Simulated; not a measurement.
# MnPt3: elastic constants, part 2 of 2

This session takes MnPt3 and sets out to read the electric field gradients at the nuclei and compute the elastic constants.

DFT LDA, scalar-relativistic, plane waves, PAW. Earlier steps stand in the parts before.

### Step 3. Strained cells: the elastic tensor

Input file input.yaml:

```yaml
crystal:
  lattice:
    - [3.8422642413, 0.0, 0.0]
    - [0.0, 3.8422642413, 0.0]
    - [0.0, 0.0, 3.8422642413]
  atoms:
    - { symbol: Mn, position: [0.0, 0.0, 0.0], spin: 3.91 }
    - { symbol: Pt, position: [0.0, 0.5, 0.5], spin: 0.17 }
    - { symbol: Pt, position: [0.5, 0.0, 0.5], spin: 0.17 }
    - { symbol: Pt, position: [0.5, 0.5, 0.0], spin: 0.17 }
basis:
  ecutwfc: 420
kpoints:
  mp_grid: { grid: [12, 12, 12] }
hamiltonian:
  xc: lda
scf:
  occupations: { method: gaussian, width: 0.2 }
output:
  forces: true
  stress: true
  eigenvalues: true
  populations: true
magnetization:
  spin_polarized: true
elastic:
  mode: relaxed_ion
  amplitude: 0.005
  stencil: two_point
```

Launch:

```sh
$ dft run input.yaml --threads 2 --pin off --max-ram 6144MiB --backend cpu --events-out ev --progress --plain --runs-dir out
```

Output:

```text
Warning: RAYON_NUM_THREADS=2 ignored (pool sized by the plan → 2); use --threads N
Engine: dft, x86_64-unknown-linux-gnu
Pseudopotentials: kind: paw
Pseudopotential: Mn, paw, valence charge 15, recommended cutoff 420 eV (normal), Mn.paw
Pseudopotential: Pt, paw, valence charge 18, recommended cutoff 420 eV (normal), Pt.paw
Functional definition: SPW92
  exchange = slater_x
  correlation = pw_c
Crystal: 4 atoms, lattice volume = 56.723 Å³
Basis set: ecut = 420 eV, 1141 PW (Γ)
Bands: 45, of which v1, the nominal top of the filled ones, is band 35 counted from 1 (34 counted from 0)
Symmetry: 48 space group operations
Space group: Pm-3m (ITA 221), of the structure as read, at distance tolerance 3.8e-5 Å
Magnetic group: BNS 221.92 (UNI 1594), of the structure as read, at distance tolerance 3.8e-5 Å
k-points: 84 of 1728
Non-local potential: Mn, projectors of the file, l = 0: 3, l = 1: 2, l = 2: 3, l = 3: 1
Non-local potential: Pt, projectors of the file, l = 0: 3, l = 1: 2, l = 2: 2, l = 3: 1
PAW form: soft (Blöchl's): semilocal exchange-correlation on the pseudo side does not see the compensation charge
PAW frozen core: Mn, regenerated for the run's functional, and the local potential with it (the file was generated under x = pbe(κ = 0.804, μ = 0.2195149727645171), c = pbe(β = 0.06672455060314922))
PAW frozen core: Pt, regenerated for the run's functional, and the local potential with it (the file was generated under x = pbe(κ = 0.804, μ = 0.2195149727645171), c = pbe(β = 0.06672455060314922))
PAW one-centre angular grid: Mn, 590 points (default); XC on 64 Gauss nodes
PAW one-centre angular grid: Pt, 590 points (default); XC on 64 Gauss nodes
Initial density: superposition of atomic densities (chi_scale 0.1, normalization cell, long waves kept (reshape's long-wave potential 0.00 eV rms))
Starting moments: Σ|m| = 4.42 μB on 4 of 4 sites
Initial wavefunctions: pseudopotential atomic-orbital guess
Functional: x = slater, c = lda
SCF 1 converged in 12 iterations: F = -40577.251207 eV  dr2 = 2.67e-9
a single point of the input's cell can leave the moments in the input for a lower state (scf.lower_state_search): this run first made a single point of its cell. This run's own SCFs start from the density of the state that the single point found, with the moments in the input. The single point stayed on the moments in the input.
Initial density: read from a saved state, or passed on in memory by an earlier SCF of this step, an earlier step, the calling program or the single point that the run made first
Stability of the state it starts from, as read at its close in the collinear treatment: not read negative (Ritz values of 1 − χ₀K, real part plus size of imaginary part, from 0.92 to 1.0, by its mixing steps under the symmetry group of the SCF that read it); its run was given moments
Starting moments: Σ|m| = 4.42 μB on 4 of 4 sites; this step starts from the density that it was given
iter 1 solved again at ethr=2.45e-8 eV; its pass at ethr=3.10e-3 eV (dr2=1.69e-5 eV) is discarded
SCF iter   1: F=—  HF=-40577.251211 eV  |F-HF|=—  |Δ(HF+E_count)|=         —  Δρ=9.17e-7 (↑9.17e-7 ↓4.78e-7)  dr2=2.45e-10  dr2_m=2.04e-10  M=4.087 μB ∫|m|=4.217 μB  β_m=0.65  ethr=2.45e-8  ⟨swp⟩=3.3  Hψ=46801  notcnv=0
eigensolver tolerance schedule: the retry pair's looser diagonalisation over-reported the residual by 68826.33 of it (diagonalisation noise at 1.19 of the residual, at the tolerance the schedule requests for it); recorded, not acted on — ethr = c·dr2/N_el stays at c = 1.0e-1
preconditioner: auto → none  [metal: Δε(μ)=0.010 eV  Ē_g=9.690 eV  σ=0.200 eV  W_gap=0.03  n_scr=6 (ndim 8)  ℏωp=30.0 eV  f_vac=0.000  D(μ)=3.25/eV (n_scr^D=26)]
SCF iter   2: F=—  HF=-40577.251207 eV  |F-HF|=—  |Δ(HF+E_count)|=   4.10e-6  Δρ=1.19e-6 (↑1.19e-6 ↓3.69e-7)  dr2=3.92e-10  dr2_m=2.53e-10  M=4.087 μB ∫|m|=4.217 μB  β_m=0.30  ethr=3.56e-13 (applied; sched 1.00e-12)  ⟨swp⟩=3.2  Hψ=19114  notcnv=0
SCF iter   3: F=—  HF=-40577.251207 eV  |F-HF|=—  |Δ(HF+E_count)|=  2.40e-10  Δρ=4.09e-7 (↑4.09e-7 ↓2.53e-7)  dr2=4.85e-11  dr2_m=4.08e-11  M=4.087 μB ∫|m|=4.217 μB  β_m=0.65  ethr=5.69e-13 (applied; sched 1.00e-12)  ⟨swp⟩=2.0  Hψ=10697  notcnv=0
SCF iter   4: F=—  HF=-40577.251207 eV  |F-HF|=—  |Δ(HF+E_count)|=  2.18e-11  Δρ=1.66e-7 (↑1.66e-7 ↓1.02e-7)  dr2=4.84e-12  dr2_m=7.38e-12  M=4.087 μB ∫|m|=4.217 μB  β_m=0.75  ethr=7.03e-14 (applied; sched 1.00e-12)  ⟨swp⟩=2.0  Hψ=10823  notcnv=0
SCF iter   5: F=—  HF=-40577.251207 eV  |F-HF|=—  |Δ(HF+E_count)|=  2.18e-11  Δρ=5.61e-8 (↑2.83e-8 ↓5.61e-8)  dr2=5.05e-12  dr2_m=2.92e-13  M=4.087 μB ∫|m|=4.217 μB  β_m=0.66  ethr=7.01e-15 (applied; sched 1.00e-12)  ⟨swp⟩=2.5  Hψ=14163  notcnv=0
SCF iter   6: F=—  HF=-40577.251207 eV  |F-HF|=—  |Δ(HF+E_count)|=  1.46e-11  Δρ=3.59e-8 (↑2.59e-8 ↓3.59e-8)  dr2=4.67e-13  dr2_m=4.56e-13  M=4.087 μB ∫|m|=4.217 μB  β_m=0.83  ethr=7.32e-15 (applied; sched 1.00e-12)  ⟨swp⟩=2.0  Hψ=10615  notcnv=0
SCF iter   7: F=—  HF=-40577.251207 eV  |F-HF|=—  |Δ(HF+E_count)|=  1.46e-11  Δρ=3.37e-8 (↑3.37e-8 ↓3.09e-8)  dr2=3.31e-13  dr2_m=4.68e-13  M=4.087 μB ∫|m|=4.217 μB  β_m=0.86  ethr=6.76e-16 (applied; sched 1.00e-12)  ⟨swp⟩=2.0  Hψ=11474  notcnv=0
SCF iter   8: F=—  HF=-40577.251207 eV  |F-HF|=—  |Δ(HF+E_count)|=  7.28e-12  Δρ=3.47e-8 (↑3.47e-8 ↓2.13e-8)  dr2=1.92e-13  dr2_m=3.60e-13  M=4.087 μB ∫|m|=4.217 μB  β_m=0.79  ethr=4.79e-16 (applied; sched 1.00e-12)  ⟨swp⟩=2.0  Hψ=10884  notcnv=0
SCF iter   9: F=—  HF=-40577.251207 eV  |F-HF|=—  |Δ(HF+E_count)|=  1.46e-11  Δρ=2.36e-8 (↑2.36e-8 ↓1.34e-8)  dr2=9.08e-14  dr2_m=1.57e-13  M=4.087 μB ∫|m|=4.217 μB  β_m=0.89  ethr=2.79e-16 (applied; sched 1.00e-12)  ⟨swp⟩=1.7  Hψ=8782  notcnv=0
[... 2 lines left out ...]
SCF 2 converged in 11 iterations: F = -40577.251207 eV  dr2 = 2.85e-15
Crystal: 4 atoms, lattice volume = 56.440 Å³
Basis set: ecut = 420 eV, 1117 PW (Γ)
Symmetry: 16 space group operations
k-points: 196 of 1728
Initial density: handed on by an earlier stage of this run
Initial wavefunctions: those handed on with the density
[... 2 lines left out ...]
preconditioner: auto → Kerker (q_TF=auto, 2.821 Å⁻¹)  [metal: Δε(μ)=0.005 eV  Ē_g=9.723 eV  σ=0.200 eV  W_gap=0.01  n_scr=18 (ndim 8)  ℏωp=30.1 eV  f_vac=0.000  D(μ)=3.18/eV (n_scr^D=26)]
spin=Collinear: Kerker preconditioning applied to the charge; magnetization (m = ρ↑ − ρ↓) channel mixes plain (no charge-response kernel on spin).
[... 13 lines left out ...]
SCF 3 converged in 14 iterations: F = -40577.249525 eV  dr2 = 3.17e-15
Crystal: 4 atoms, lattice volume = 57.007 Å³
[... 2 lines left out ...]
preconditioner: auto → Kerker (q_TF=auto, 2.817 Å⁻¹)  [metal: Δε(μ)=0.004 eV  Ē_g=9.638 eV  σ=0.200 eV  W_gap=0.01  n_scr=18 (ndim 8)  ℏωp=29.9 eV  f_vac=0.000  D(μ)=3.24/eV (n_scr^D=26)]
spin=Collinear: Kerker preconditioning applied to the charge; magnetization (m = ρ↑ − ρ↓) channel mixes plain (no charge-response kernel on spin).
[... 9 lines left out ...]
SCF 4 converged in 10 iterations: F = -40577.249555 eV  dr2 = 1.43e-14
Symmetry: 8 space group operations
k-points: 301 of 1728
[... 2 lines left out ...]
preconditioner: auto → Kerker (q_TF=auto, 2.819 Å⁻¹)  [metal: Δε(μ)=0.000 eV  Ē_g=9.685 eV  σ=0.200 eV  W_gap=0.00  n_scr=18 (ndim 8)  ℏωp=30.0 eV  f_vac=0.000  D(μ)=3.25/eV (n_scr^D=26)]
spin=Collinear: Kerker preconditioning applied to the charge; magnetization (m = ρ↑ − ρ↓) channel mixes plain (no charge-response kernel on spin).
[... 9 lines left out ...]
SCF 5 converged in 10 iterations: F = -40577.250594 eV  dr2 = 4.72e-14
[... 1 line left out ...]
SCF iter   1: F=—  HF=-40577.250594 eV  |F-HF|=—  |Δ(HF+E_count)|=         —  Δρ=2.11e-5 (↑2.11e-5 ↓1.61e-5)  dr2=3.22e-7  dr2_m=4.43e-8  M=4.087 μB ∫|m|=4.217 μB  β_m=0.30  ethr=4.65e-10  ⟨swp⟩=2.3  Hψ=100385  notcnv=0  defer=477
spin=Collinear: Kerker preconditioning applied to the charge; magnetization (m = ρ↑ − ρ↓) channel mixes plain (no charge-response kernel on spin).
SCF iter   2: F=—  HF=-40577.250594 eV  |F-HF|=—  |Δ(HF+E_count)|=   4.09e-8  Δρ=1.17e-5 (↑9.38e-6 ↓1.17e-5)  dr2=3.56e-8  dr2_m=9.69e-9  M=4.087 μB ∫|m|=4.217 μB  β_m=0.32  ethr=4.65e-10  ⟨swp⟩=1.4  Hψ=25649  notcnv=0  defer=477
SCF iter   3: F=—  HF=-40577.250594 eV  |F-HF|=—  |Δ(HF+E_count)|=   2.97e-8  Δρ=8.34e-6 (↑8.34e-6 ↓7.65e-6)  dr2=1.53e-8  dr2_m=1.08e-8  M=4.087 μB ∫|m|=4.217 μB  β_m=0.48  ethr=5.16e-11  ⟨swp⟩=2.0  Hψ=35265  notcnv=0  defer=477
SCF iter   4: F=—  HF=-40577.250594 eV  |F-HF|=—  |Δ(HF+E_count)|=   3.16e-8  Δρ=1.77e-6 (↑1.05e-6 ↓1.77e-6)  dr2=1.62e-9  dr2_m=7.43e-10  M=4.087 μB ∫|m|=4.217 μB  β_m=0.58  ethr=2.22e-11  ⟨swp⟩=2.4  Hψ=36278  notcnv=0  defer=477
SCF iter   5: F=—  HF=-40577.250594 eV  |F-HF|=—  |Δ(HF+E_count)|=  1.09e-10  Δρ=5.46e-7 (↑4.86e-7 ↓5.46e-7)  dr2=2.01e-10  dr2_m=1.95e-11  M=4.087 μB ∫|m|=4.217 μB  β_m=0.66  ethr=2.35e-12  ⟨swp⟩=1.1  Hψ=25809  notcnv=0  defer=477
SCF iter   6: F=—  HF=-40577.250594 eV  |F-HF|=—  |Δ(HF+E_count)|=  1.16e-10  Δρ=1.68e-7 (↑1.68e-7 ↓1.30e-7)  dr2=1.45e-11  dr2_m=1.52e-12  M=4.087 μB ∫|m|=4.217 μB  β_m=0.83  ethr=2.91e-13 (applied; sched 1.00e-12)  ⟨swp⟩=1.3  Hψ=25446  notcnv=0  defer=1912
SCF iter   7: F=—  HF=-40577.250594 eV  |F-HF|=—  |Δ(HF+E_count)|=  7.28e-12  Δρ=2.54e-8 (↑2.35e-8 ↓2.54e-8)  dr2=9.93e-13  dr2_m=2.84e-14  M=4.087 μB ∫|m|=4.217 μB  β_m=0.92  ethr=2.10e-14 (applied; sched 1.00e-12)  ⟨swp⟩=2.0  Hψ=30620  notcnv=0  defer=2060
SCF iter   8: F=—  HF=-40577.250594 eV  |F-HF|=—  |Δ(HF+E_count)|=    0.00e0  Δρ=2.88e-8 (↑2.88e-8 ↓1.45e-8)  dr2=1.27e-12  dr2_m=3.59e-14  M=4.087 μB ∫|m|=4.217 μB  β_m=0.96  ethr=1.44e-15 (applied; sched 1.00e-12)  ⟨swp⟩=2.1  Hψ=42393  notcnv=0  defer=2085
SCF iter   9: F=—  HF=-40577.250594 eV  |F-HF|=—  |Δ(HF+E_count)|=  7.28e-12  Δρ=9.34e-9 (↑9.34e-9 ↓4.29e-9)  dr2=1.14e-13  dr2_m=4.61e-15  M=4.087 μB ∫|m|=4.217 μB  β_m=0.65  ethr=1.84e-15 (applied; sched 1.00e-12)  ⟨swp⟩=1.0  Hψ=25002  notcnv=0  defer=2085
SCF iter  10: F=-40577.250594 eV  HF=-40577.250594 eV  |F-HF|=0.00e0  |Δ(HF+E_count)|=    0.00e0  Δρ=1.34e-9 (↑1.34e-9 ↓8.06e-10)  dr2=2.56e-15  dr2_m=9.28e-17  M=4.087 μB ∫|m|=4.217 μB  ethr=1.00e-12  ⟨swp⟩=3.0  Hψ=61279  notcnv=0
SCF 6 converged in 10 iterations: F = -40577.250594 eV  dr2 = 2.56e-15
SCF converged after 11 iterations
Magnetization: 4.0873 μB (36.5437 up, 32.4563 down)
Absolute magnetization: 4.2187 μB (∫|ρ↑−ρ↓|, with the PAW one-centre terms)
Spin contamination: 0.2065 ħ² per cell (⟨S²⟩ above its minimum at these occupations)
Per-site moments (μB) at R_I (Å): [(3.554393988265203, 1.1207175788051988), (0.15853984519397016, 1.1207175788051988), (0.15853984519396988, 1.1207175788051988), (0.15853984519397002, 1.1207175788051988)]
Free energy (F): -40577.251207 eV
Harris-Foulkes:  -40577.251207 eV  (|F-HF|=7.28e-12)
Internal energy: -40577.186289 eV  (E = F + TS)
E sigma→0 (E₀):  -40577.218748 eV
Entropy (-TS):   -0.064918 eV (-16.230 meV/atom)
Fermi energy:    22.377541 eV
--- Per-component energies (eV) ---
  E_band       = -576.973656
  E_kinetic    = 2222.721189
  E_local      = -6059.576568  (includes V_loc(G=0)·N_el)
  E_nonlocal   = 869.471775
  E_hartree    = 2317.255928
  E_xc         = -896.509272
  E_vxc        = -1056.693448  (∫ρ·V_xc dr)
  E_paw        = -28777.964788  (= ΣΔE_a)
  E_vpaw       = -1187.408954  (= ΣTr[D̂ρ^β])
  E_aug_tail   = 0.000493  (compensation charges beyond the density's cutoff)
  E_ewald      = -10254.360608
  E_core_change = 1.775561  (= ΣΔE_core)
  E_smearing   = -0.064918  (= −TS)
  E_closure    = -0.000000  (closes the sum)
  Σ components = -40577.251207   (vs F -40577.251207, Δ=0.00e0)
--- Forces (eV/Å), atoms counted from 1 ---
  atom   1  Mn    -0.00000000     0.00000000     0.00000000
  atom   2  Pt     0.00000000     0.00000000     0.00000000
  atom   3  Pt    -0.00000000    -0.00000000    -0.00000000
  atom   4  Pt     0.00000000     0.00000000     0.00000000
  max |Σ_I F_I| component: 8.13e-29 eV/Å
--- Stress (GPa, compression-positive) ---
        0.000025       0.000000       0.000000
        0.000000       0.000025       0.000000
        0.000000       0.000000       0.000025
  P = ⅓ Tr σ = 0.0000 GPa (0.000 kbar)
--- Band table (eV; the first three rows and the last of 168) ---
  k-point 0 ↑: bands = ["-76.4332", "-76.3885", "-76.3885", "-57.8238", "-30.7632", "-30.7632", "-30.7632", "-30.4896", "-30.4896", "-30.4896", "-30.3644", "-30.3644", "-30.3644", "-26.9203", "-26.9203", "-26.9203", "12.0858", "14.8943", "15.5730", "15.5730", "15.7624", "15.7624", "15.7624", "18.8312", "18.8312", "18.8312", "20.7605", "20.7605", "22.0658", "22.0658", "22.3176", "22.3176", "22.3176", "22.5002", "22.9924", "22.9924", "22.9924", "24.0518", "24.0518", "24.0518", "31.1449", "31.1449", "33.0671", "33.5187", "33.5187"]
  k-point 1 ↑: bands = ["-76.4325", "-76.3891", "-76.3885", "-57.8238", "-30.7593", "-30.7593", "-30.7567", "-30.4907", "-30.4907", "-30.4899", "-30.3715", "-30.3672", "-30.3672", "-26.9209", "-26.9205", "-26.9205", "12.1804", "14.9569", "15.6025", "15.6500", "15.7972", "15.8197", "15.8197", "18.7744", "18.8691", "18.8691", "20.6994", "20.7821", "21.9747", "21.9754", "21.9754", "22.0267", "22.3169", "22.4125", "22.6146", "22.6146", "22.9927", "23.6063", "24.7158", "24.7158", "31.0777", "31.3014", "33.1111", "33.5861", "33.5861"]
  k-point 2 ↑: bands = ["-76.4305", "-76.3911", "-76.3885", "-57.8238", "-30.7483", "-30.7483", "-30.7376", "-30.4941", "-30.4941", "-30.4907", "-30.3920", "-30.3748", "-30.3748", "-26.9227", "-26.9212", "-26.9212", "12.4593", "15.1358", "15.6822", "15.8742", "15.8991", "15.9906", "15.9906", "18.6130", "18.9796", "18.9796", "20.5194", "20.8453", "21.1510", "21.1510", "21.7205", "21.8758", "22.1939", "22.2195", "22.2195", "22.3151", "22.5653", "22.9934", "25.7950", "25.7950", "30.8938", "31.1704", "33.5287", "33.5287", "34.0275"]
  k-point 83 ↓: bands = ["-76.3054", "-76.3054", "-76.3054", "-54.0687", "-30.8098", "-30.5798", "-30.5798", "-30.5798", "-30.3007", "-30.3007", "-30.2353", "-30.2353", "-30.2353", "-23.2767", "-23.2767", "-23.2767", "15.2676", "15.2676", "15.2676", "15.4733", "18.3055", "18.3055", "18.3055", "19.3629", "19.3629", "19.3629", "20.1589", "20.1589", "21.8386", "21.9568", "21.9568", "21.9568", "22.6247", "22.6247", "22.6247", "24.1870", "24.1870", "24.1870", "24.4939", "24.4939", "28.5607", "28.5607", "28.5607", "30.9292", "37.1902"]
--- Elastic constants: 2 strain directions × 2 members + reference (group order 48) ---
  dense FFT box of the reference and of every strained cell: 27×27×27
  strains applied: 11, 23; error gains: componentwise 1.00 (the most a stress slope's error grows in a printed constant), spectral 1.73 (1 for all six strains in a standard setting)
  C = ∂σ_k/∂η_j (tension-positive GPa; Voigt order 11 22 33 23 13 12):
       378.539    217.953    217.953     -0.000     -0.000     -0.000
       217.953    378.539    217.953     -0.000     -0.000     -0.000
       217.953    217.953    378.539     -0.000     -0.000     -0.000
        -0.000     -0.000      0.000    139.755     -0.000      0.000
         0.000      0.000     -0.000      0.000    139.755      0.000
        -0.000     -0.000     -0.000      0.000      0.000    139.755
  reference stress σ⁰ (GPa):     -0.000     -0.000     -0.000     -0.000     -0.000     -0.000
  C* (energy form; C + prestress term) asymmetry max|C*_kj − C*_jk| = 2.842e-14 GPa — a small one proves nothing (zero by symmetry where the batch's group is 432, −43m or m−3m); a large one is finite-difference/SCF noise where every solve meets its electron count
  moduli (Voigt/Reuss/Hill, GPa): K = 271.48/271.48/271.48   G = 115.97/107.82/111.89   E = 295.13   ν = 0.319
  mechanically stable: yes (min eigenvalue of sym C = 139.76 GPa)
  strain η (Voigt 11):  stress-route row diagonal C_11 = 378.54 GPa, energy-path curvature d²(F+E_count+ΔE)/dδ²/Ω₀ = 378.54 GPa
         δ    σ_11 (GPa)             F (eV)   n_scf  n_hpsi   n_pw
    -5.000e-3      -1.9207      -40577.2495247      14  384209   1120   relax 0 steps, max|allowed force component| 4.47e-28 eV/Å
     5.000e-3       1.8647      -40577.2495546      10  278860   1141   relax 0 steps, max|allowed force component| 4.46e-28 eV/Å
  strain η (Voigt 23):  stress-route row diagonal C_44 = 139.76 GPa, energy-path curvature d²(F+E_count+ΔE)/dδ²/Ω₀ = 139.77 GPa
         δ    σ_23 (GPa)             F (eV)   n_scf  n_hpsi   n_pw
    -5.000e-3      -0.6988      -40577.2505941      10  487489   1141   relax 0 steps, max|allowed force component| 1.18e-28 eV/Å
     5.000e-3       0.6988      -40577.2505941      10  418548   1141   relax 0 steps, max|allowed force component| 1.54e-28 eV/Å
--- Löwdin populations: 4 sites ---
  site symbol       q [e]    m [muB]
     0     Mn     14.5270     3.6618
     1     Pt     17.9354     0.1565
     2     Pt     17.9354     0.1565
     3     Pt     17.9354     0.1565
  spilling = 0.009663 (of n_electrons = 69.000000)
```

It took 2.3 min on 2 threads of Oxide Virtual Turin-like (Zen 5), shared host; peak memory 1.3 GiB.

Derived from the tensor and the density, 18.741 g/cm³, with v_l = √((B+4G/3)/ρ), v_t = √(G/ρ), v_m = [(2/v_t³+1/v_l³)/3]^(−1/3) and Θ = (ħ/k_B)·v_m·(6π²n/V)^(1/3):

| quantity | value |
| --- | --- |
| bulk modulus B | 271.5 GPa |
| shear modulus G | 111.9 GPa |
| B/G | 2.43 |
| universal anisotropy index | 0.38 |
| sound speeds v_l, v_t | 4738, 2443 m/s |
| Debye temperature Θ | 337 K |

Young's modulus by Cartesian direction:

| direction | E (GPa) |
| --- | --- |
| (1, 0, 0) | 219 |
| (0, 1, 0) | 219 |
| (0, 0, 1) | 219 |
| (1, 1, 0) | 309 |
| (1, 0, 1) | 309 |
| (0, 1, 1) | 309 |
| (1, 1, 1) | 358 |

### Step 4. Results

What follows sums up all 2 parts.

| quantity | value |
| --- | --- |
| largest V_zz, in size | 2.17 ×10²¹ V/m² at Pt |
| C11, C12, C44 (relaxed-ion) | 379, 218, 140 GPa |
| B, G, E (Hill) (relaxed-ion) | 271, 112, 295 GPa |
| Poisson ratio (relaxed-ion) | 0.32 |
| Debye temperature | 337 K |

What this shows: The largest field gradient is at Pt2 (-2.17 ×10²¹ V/m²); where the nucleus has a quadrupole moment, the product sets the coupling seen in NMR or NQR. η is zero at all sites: each lies on an axis of threefold or higher symmetry, or has no gradient. Spin-orbit coupling is left out, which matters for gradients at heavy nuclei. It is stable against strain: the least eigenvalue of C is 140 GPa. B/G = 2.43 lies over 1.75, which by Pugh's rule of thumb suggests ductile behaviour; Young's modulus ranges from about 219 to 358 GPa with direction. The runs treat Pt without spin-orbit coupling. In a metal such response values depend on mesh and smearing, which were not converged here.
